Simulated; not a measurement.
# PbCN2: field gradients as cell or settings change, part 3 of 4

Aim: follow the field gradients at the nuclei of PbCN2 through further changes. The cell is an entry of the Crystallography Open Database (COD). Its positions were relaxed in an earlier run. Planned: a check of xc_grid; a check of n_extra_bands with ecutwfc with width with method; a check of method with width with ecutwfc; z stretched by +1 %.

DFT, PBE, plane-wave PAW, default files, scalar-relativistic, as far as a step names no other. Earlier steps stand in the parts before.

## 4. Settings changed: scf.occupations.method = gaussian, scf.occupations.width = 0.2, basis.ecutwfc = 29.4 Ry

Input file input.yaml:

```yaml
crystal:
  lattice:
    - [5.553, 0.0, 0.0]
    - [0.0, 11.732, 0.0]
    - [0.0, 0.0, 3.867]
  atoms:
    - { symbol: Pb, position: [0.1103175524, 0.1375610959, -0.0286479596] }
    - { symbol: Pb, position: [0.8896824476, 0.8624389041, 0.4713520404] }
    - { symbol: Pb, position: [0.3896824476, 0.6375610959, 0.4713520404] }
    - { symbol: Pb, position: [0.6103175524, 0.3624389041, -0.0286479596] }
    - { symbol: C, position: [0.618016226, 0.1031098665, 0.4712140543] }
    - { symbol: C, position: [0.381983774, 0.8968901335, 0.9712140543] }
    - { symbol: C, position: [0.881983774, 0.6031098665, 0.9712140543] }
    - { symbol: C, position: [0.118016226, 0.3968901335, 0.4712140543] }
    - { symbol: "N", position: [0.4198344994, 0.1485658015, 0.4711819322] }
    - { symbol: "N", position: [0.5801655006, 0.8514341985, 0.9711819322] }
    - { symbol: "N", position: [0.0801655006, 0.6485658015, 0.9711819322] }
    - { symbol: "N", position: [0.9198344994, 0.3514341985, 0.4711819322] }
    - { symbol: "N", position: [0.825643391, 0.0624679391, 0.4712519731] }
    - { symbol: "N", position: [0.174356609, 0.9375320609, 0.9712519731] }
    - { symbol: "N", position: [0.674356609, 0.5624679391, 0.9712519731] }
    - { symbol: "N", position: [0.325643391, 0.4375320609, 0.4712519731] }
kpoints:
  mp_grid: { grid: [4, 2, 6] }
scf:
  occupations: { method: gaussian, width: 0.2 }
hamiltonian:
  xc: pbe
  pseudopotentials: { kind: paw }
output:
  forces: true
  stress: true
  populations: true
  efg:
    quadrupole_moments_barn: { "N": 0.02044 }
    contact_densities: true
basis:
  ecutwfc: "29.4 Ry"
```

The run is started by

```sh
$ dft run input.yaml --threads 1 --pin off --max-ram 3072MiB --backend cpu --events-out ev --progress --plain --runs-dir out
```

Log:

```text
Warning: basis.ecutwfc = 400.00737781602356 eV is below the records' recommended 420 eV, and the density's cutoff is lower with it unless basis.ecutrho_ratio is high enough to keep the records' density cutoff: compare with a run at a higher cutoff
Warning: RAYON_NUM_THREADS=1 ignored (pool sized by the plan → 1); use --threads N
Pb: output.efg is read without spin–orbit coupling, which moves field gradients at and beside such atoms by some per cent and up to a factor of two; PAW files take it under magnetization.noncollinear and magnetization.spin_orbit
Engine: dft, x86_64-unknown-linux-gnu
Pseudopotentials: kind: paw
Pseudopotential: Pb, paw, valence charge 14, recommended cutoff 420 eV (normal), Pb.paw
Pseudopotential: C, paw, valence charge 4, recommended cutoff 420 eV (normal), C.paw
Pseudopotential: N, paw, valence charge 5, recommended cutoff 420 eV (normal), N.paw
Functional definition: PBE
  parameter kappa = 0.804
  parameter beta = 0.06672455060314922
  exchange = pbe_x(kappa = kappa, mu = beta*pi^2/3)
  correlation = pbe_c(beta = beta)
Crystal: 16 atoms, lattice volume = 251.927 Å³
Basis set: ecut = 400.00737781602356 eV, 4565 PW (Γ), exchange–correlation on 80×160×54 points (8 copies of the dense FFT grid, shifted against one another)
Bands: 72, of which v1, the nominal top of the filled ones, is band 56 counted from 1 (55 counted from 0)
Symmetry: 4 space group operations
Space group: Pna21 (ITA 33), of the structure as read, at distance tolerance 6.3e-5 Å
k-points: 24 of 48 (time reversal used)
Non-local potential: Pb, projectors of the file, l = 0: 2, l = 1: 2, l = 2: 2, l = 3: 2
Non-local potential: C, projectors of the file, l = 0: 2, l = 1: 2, l = 2: 1
Non-local potential: N, projectors of the file, l = 0: 2, l = 1: 2, l = 2: 1
PAW form: soft (Blöchl's): semilocal exchange-correlation on the pseudo side does not see the compensation charge
PAW one-centre angular grid: Pb, 590 points (default); XC on 64 Gauss nodes
PAW one-centre angular grid: C, 110 points (default); XC on 64 Gauss nodes
PAW one-centre angular grid: N, 110 points (default); XC on 64 Gauss nodes
Initial density: superposition of atomic densities (neutral atoms: chi_scale 0, normalization atom), corrected by the library's trained network
Initial wavefunctions: pseudopotential atomic-orbital guess
Functional: x = pbe(κ = 0.804, μ = 0.2195149727645171), c = pbe(β = 0.06672455060314922)
SCF iter   1: F=—  HF=-51699.124027 eV  |F-HF|=—  |Δ(HF+E_count)|=         —  Δρ=1.69e-3  dr2=4.36e-3  ethr=1.77e-3  ⟨swp⟩=7.7  Hψ=8278  notcnv=0
preconditioner: auto → Resta (q_TF=auto, 2.384 Å⁻¹)  ε∞=3.7  [insulator: Δε(μ)=1.685 eV  Ē_g=15.079 eV  σ=0.200 eV  W_gap=1.00  n_scr=62 (ndim 8)  ℏωp=24.8 eV  f_vac=0.033  D(μ)=0.00/eV (n_scr^D=0)  ε∞_Penn≈3.7]
SCF iter   2: F=—  HF=-51699.133851 eV  |F-HF|=—  |Δ(HF+E_count)|=   9.82e-3  Δρ=8.92e-4  dr2=8.87e-4  ethr=3.89e-6  ⟨swp⟩=2.8  Hψ=3463  notcnv=0
SCF iter   3: F=—  HF=-51699.136455 eV  |F-HF|=—  |Δ(HF+E_count)|=   2.60e-3  Δρ=4.12e-4  dr2=2.33e-4  ethr=7.92e-7  ⟨swp⟩=2.0  Hψ=2760  notcnv=0
SCF iter   4: F=—  HF=-51699.137150 eV  |F-HF|=—  |Δ(HF+E_count)|=   6.95e-4  Δρ=1.05e-4  dr2=2.91e-5  ethr=2.08e-7  ⟨swp⟩=2.0  Hψ=2792  notcnv=0
SCF iter   5: F=—  HF=-51699.136942 eV  |F-HF|=—  |Δ(HF+E_count)|=   2.08e-4  Δρ=4.50e-5  dr2=5.72e-6  ethr=2.60e-8  ⟨swp⟩=2.0  Hψ=2286  notcnv=0
SCF iter   6: F=—  HF=-51699.136944 eV  |F-HF|=—  |Δ(HF+E_count)|=   2.23e-6  Δρ=1.99e-5  dr2=1.08e-6  ethr=5.10e-9  ⟨swp⟩=2.0  Hψ=2792  notcnv=0
SCF iter   7: F=-51699.136945 eV  HF=-51699.136945 eV  |F-HF|=6.52e-8  |Δ(HF+E_count)|=   9.22e-7  Δρ=4.00e-6  dr2=4.64e-8  ethr=8.93e-11  ⟨swp⟩=10.1  Hψ=9725  notcnv=0
SCF 1 converged in 7 iterations: F = -51699.136945 eV  dr2 = 4.64e-8
SCF converged after 7 iterations
Free energy (F): -51699.136945 eV
Harris-Foulkes:  -51699.136945 eV  (|F-HF|=6.52e-8)
Internal energy: -51699.136945 eV  (E = F + TS)
E sigma→0 (E₀):  -51699.136945 eV
Fermi energy:    7.448914 eV
--- Per-component energies (eV) ---
  E_band       = -408.810302
  E_kinetic    = 2543.454551
  E_local      = -7111.810488  (includes V_loc(G=0)·N_el)
  E_nonlocal   = 1883.912180
  E_hartree    = 2572.976172
  E_xc         = -1548.702074
  E_vxc        = -1366.962040  (∫ρ·V_xc dr)
  E_paw        = -43029.306348  (= ΣΔE_a)
  E_vpaw       = -1503.357682  (= ΣTr[D̂ρ^β])
  E_aug_tail   = 0.001021  (compensation charges beyond the density's cutoff)
  E_ewald      = -7009.661960
  E_smearing   = -0.000000  (= −TS)
  E_closure    = -0.000000  (closes the sum)
  Σ components = -51699.136945   (vs F -51699.136945, Δ=0.00e0)
--- Forces (eV/Å), atoms counted from 1 ---
  atom   1  Pb     0.00016219    -0.00131377    -0.00046902
  atom   2  Pb    -0.00016219     0.00131377    -0.00046902
  atom   3  Pb    -0.00016219    -0.00131377    -0.00046902
  atom   4  Pb     0.00016219     0.00131377    -0.00046902
  atom   5  C     -0.00448325    -0.00378712    -0.00016005
  atom   6  C      0.00448325     0.00378712    -0.00016005
  atom   7  C      0.00448325    -0.00378712    -0.00016005
  atom   8  C     -0.00448325     0.00378712    -0.00016005
  atom   9  N     -0.00434964     0.00420482     0.00075792
  atom  10  N      0.00434964    -0.00420482     0.00075792
  atom  11  N      0.00434964     0.00420482     0.00075792
  atom  12  N     -0.00434964    -0.00420482     0.00075792
  atom  13  N      0.01004569    -0.00170314    -0.00012721
  atom  14  N     -0.01004569     0.00170314    -0.00012721
  atom  15  N     -0.01004569    -0.00170314    -0.00012721
  atom  16  N      0.01004569     0.00170314    -0.00012721
  max |Σ_I F_I| component: 6.51e-6 eV/Å
--- Stress (GPa, compression-positive) ---
        2.255216      -0.000000       0.000000
       -0.000000       2.690690      -0.000000
        0.000000      -0.000000       1.794003
  P = ⅓ Tr σ = 2.2466 GPa (22.466 kbar)
--- PAW observables at the nuclei: V_zz in 10²¹ V/m², potentials from the cell's mean, atoms counted from 1 ---
  atom   1  Pb V_zz =   -19.843847   η = 0.1367   by run symmetry: allowed
            electrostatic potential = -17476.423968 V   contact ρ = 16532729.429471 e/Å³
  atom   2  Pb V_zz =   -19.843847   η = 0.1367   by run symmetry: allowed
            electrostatic potential = -17476.423968 V   contact ρ = 16532729.429471 e/Å³
  atom   3  Pb V_zz =   -19.843847   η = 0.1367   by run symmetry: allowed
            electrostatic potential = -17476.423968 V   contact ρ = 16532729.429471 e/Å³
  atom   4  Pb V_zz =   -19.843847   η = 0.1367   by run symmetry: allowed
            electrostatic potential = -17476.423968 V   contact ρ = 16532729.429471 e/Å³
  atom   5  C  V_zz =    -3.281306   η = 0.0170   by run symmetry: allowed
            electrostatic potential = -414.788573 V   contact ρ = 869.378890 e/Å³
  atom   6  C  V_zz =    -3.281306   η = 0.0170   by run symmetry: allowed
            electrostatic potential = -414.788573 V   contact ρ = 869.378890 e/Å³
  atom   7  C  V_zz =    -3.281306   η = 0.0170   by run symmetry: allowed
            electrostatic potential = -414.788573 V   contact ρ = 869.378890 e/Å³
  atom   8  C  V_zz =    -3.281306   η = 0.0170   by run symmetry: allowed
            electrostatic potential = -414.788573 V   contact ρ = 869.378890 e/Å³
  atom   9  N  V_zz =    -0.426715   η = 0.7253   by run symmetry: allowed   C_q = -0.2109 MHz
            electrostatic potential = -515.405526 V   contact ρ = 1415.741478 e/Å³
  atom  10  N  V_zz =    -0.426715   η = 0.7253   by run symmetry: allowed   C_q = -0.2109 MHz
            electrostatic potential = -515.405526 V   contact ρ = 1415.741478 e/Å³
  atom  11  N  V_zz =    -0.426715   η = 0.7253   by run symmetry: allowed   C_q = -0.2109 MHz
            electrostatic potential = -515.405526 V   contact ρ = 1415.741478 e/Å³
  atom  12  N  V_zz =    -0.426715   η = 0.7253   by run symmetry: allowed   C_q = -0.2109 MHz
            electrostatic potential = -515.405526 V   contact ρ = 1415.741478 e/Å³
  atom  13  N  V_zz =    +1.610823   η = 0.3029   by run symmetry: allowed   C_q = +0.7961 MHz
            electrostatic potential = -515.206153 V   contact ρ = 1415.053154 e/Å³
  atom  14  N  V_zz =    +1.610823   η = 0.3029   by run symmetry: allowed   C_q = +0.7961 MHz
            electrostatic potential = -515.206153 V   contact ρ = 1415.053154 e/Å³
  atom  15  N  V_zz =    +1.610823   η = 0.3029   by run symmetry: allowed   C_q = +0.7961 MHz
            electrostatic potential = -515.206153 V   contact ρ = 1415.053154 e/Å³
  atom  16  N  V_zz =    +1.610823   η = 0.3029   by run symmetry: allowed   C_q = +0.7961 MHz
            electrostatic potential = -515.206153 V   contact ρ = 1415.053154 e/Å³
--- Band table (eV; the first three rows and the last of 24) ---
  k-point 0: bands = ["-11.6331", "-11.5460", "-11.4393", "-11.3992", "-9.8318", "-9.7731", "-9.7621", "-9.7046", "-9.4882", "-9.4874", "-9.4821", "-9.4725", "-9.4556", "-9.4265", "-9.4224", "-9.4205", "-9.4199", "-9.4049", "-9.3907", "-9.3869", "-9.3851", "-9.3756", "-9.3592", "-9.3452", "-9.1386", "-9.1220", "-9.0983", "-9.0414", "-2.7471", "-2.5650", "-2.0088", "-1.3184", "0.6109", "1.1895", "1.3910", "1.5725", "1.5952", "1.6207", "1.7504", "1.9487", "2.0510", "2.0613", "2.2152", "2.2355", "2.8873", "3.2548", "3.3661", "3.5808", "5.1040", "5.7530", "5.8136", "5.8314", "5.8436", "5.8801", "6.0184", "6.5546", "9.6222", "10.0533", "10.2401", "10.3622", "10.3928", "10.4305", "10.8610", "11.0620", "11.1511", "11.2318", "11.2606", "11.9152", "12.1688", "12.6717", "12.7740", "13.4471"]
  k-point 1: bands = ["-11.5915", "-11.5105", "-11.4223", "-11.3828", "-9.9015", "-9.8558", "-9.8411", "-9.8248", "-9.4840", "-9.4659", "-9.4637", "-9.4615", "-9.4508", "-9.4483", "-9.4302", "-9.4236", "-9.4152", "-9.3929", "-9.3925", "-9.3887", "-9.3719", "-9.3694", "-9.3627", "-9.3516", "-9.0358", "-9.0054", "-8.9910", "-8.9643", "-2.6163", "-2.4046", "-1.9136", "-1.1561", "0.7511", "0.8891", "0.9458", "1.3116", "1.4217", "1.7689", "1.8891", "1.9155", "1.9973", "2.0952", "2.2034", "2.2770", "2.8644", "3.2759", "3.4372", "3.6535", "5.0741", "5.0754", "5.2192", "5.4088", "5.4336", "5.7361", "6.0158", "6.2646", "9.6647", "9.9351", "10.1106", "10.3475", "10.6310", "10.8379", "10.9456", "11.1900", "11.3728", "11.4431", "11.6389", "12.3123", "12.4429", "12.7937", "13.1061", "13.4522"]
  k-point 2: bands = ["-11.4967", "-11.4309", "-11.3975", "-11.3564", "-10.0161", "-9.9870", "-9.9793", "-9.9700", "-9.4798", "-9.4719", "-9.4639", "-9.4381", "-9.4300", "-9.4267", "-9.4220", "-9.4143", "-9.3992", "-9.3867", "-9.3828", "-9.3811", "-9.3750", "-9.3710", "-9.3651", "-9.3645", "-8.8597", "-8.8394", "-8.8341", "-8.8293", "-2.2522", "-1.9415", "-1.7237", "-0.8699", "0.2758", "0.3031", "0.6654", "1.1813", "1.1987", "1.7175", "1.9205", "2.0373", "2.1129", "2.2600", "2.3068", "2.3113", "2.8775", "3.2365", "3.2828", "3.3322", "4.2121", "4.3852", "4.7185", "4.9679", "5.1173", "5.1895", "5.5097", "5.7054", "9.6697", "10.0919", "10.0958", "10.3517", "10.7156", "11.0597", "11.1884", "11.4084", "11.6753", "12.0176", "12.4955", "12.9896", "13.0244", "13.1851", "13.1947", "13.1976"]
  k-point 23: bands = ["-11.4530", "-11.4530", "-11.4530", "-11.4530", "-9.7743", "-9.7743", "-9.7741", "-9.7741", "-9.4538", "-9.4538", "-9.4538", "-9.4538", "-9.4054", "-9.4054", "-9.4053", "-9.4053", "-9.3687", "-9.3687", "-9.3687", "-9.3687", "-9.3292", "-9.3292", "-9.3292", "-9.3292", "-9.0945", "-9.0945", "-9.0944", "-9.0944", "-1.1847", "-1.1847", "-1.1845", "-1.1845", "0.5925", "0.5925", "0.5929", "0.5929", "1.1735", "1.1735", "1.1745", "1.1745", "1.6588", "1.6588", "1.6589", "1.6589", "2.3962", "2.3962", "2.3965", "2.3965", "5.5415", "5.5415", "5.5422", "5.5422", "6.4986", "6.4986", "6.4986", "6.4986", "9.5873", "9.5873", "9.5875", "9.5875", "10.2918", "10.2918", "10.2923", "10.2923", "11.5939", "11.5939", "11.5942", "11.5942", "13.3770", "13.3770", "13.3772", "13.3772"]
--- Löwdin populations: 16 sites ---
  site symbol       q [e]
     0     Pb     13.1000
     1     Pb     13.1000
     2     Pb     13.1000
     3     Pb     13.1000
     4      C      3.7198
     5      C      3.7198
     6      C      3.7198
     7      C      3.7198
     8      N      5.4900
     9      N      5.4900
    10      N      5.4900
    11      N      5.4900
    12      N      5.5280
    13      N      5.5280
    14      N      5.5280
    15      N      5.5280
  spilling = 0.005793 (of n_electrons = 112.000000)
```

Run time: 32 s. Hardware: 1 thread of an x86-64 CPU, shared host; peak memory 0.73 GiB.

At the end: gap on the mesh 1.69 eV, largest force 0.010 eV/Å, pressure 2.2 GPa.

What changed since step 1 (V_zz in 10²¹ V/m²):

```
site          atoms  V_zz, PBE relaxed  V_zz, new settings  η, PBE relaxed  η, new settings
  Pb     1, 2, 3, …             -19.80              -19.84            0.14             0.14
   C     5, 6, 7, …              -3.31               -3.28            0.02             0.02
  N9   9, 10, 11, …              -0.43               -0.43            0.74             0.73
 N13  13, 14, 15, …               1.61                1.61            0.31             0.30
```

The sizes of the gradients above 0.15 moved by 0.3 % in the median, 0.8 % at the site that moves most (small gradients counted from 0.15; C, -3.306 to -3.281). The free energy moved by +3.9 meV/atom. These settings are under the usual standard, though here the error is small.

(Continued in part 4 of 4.)
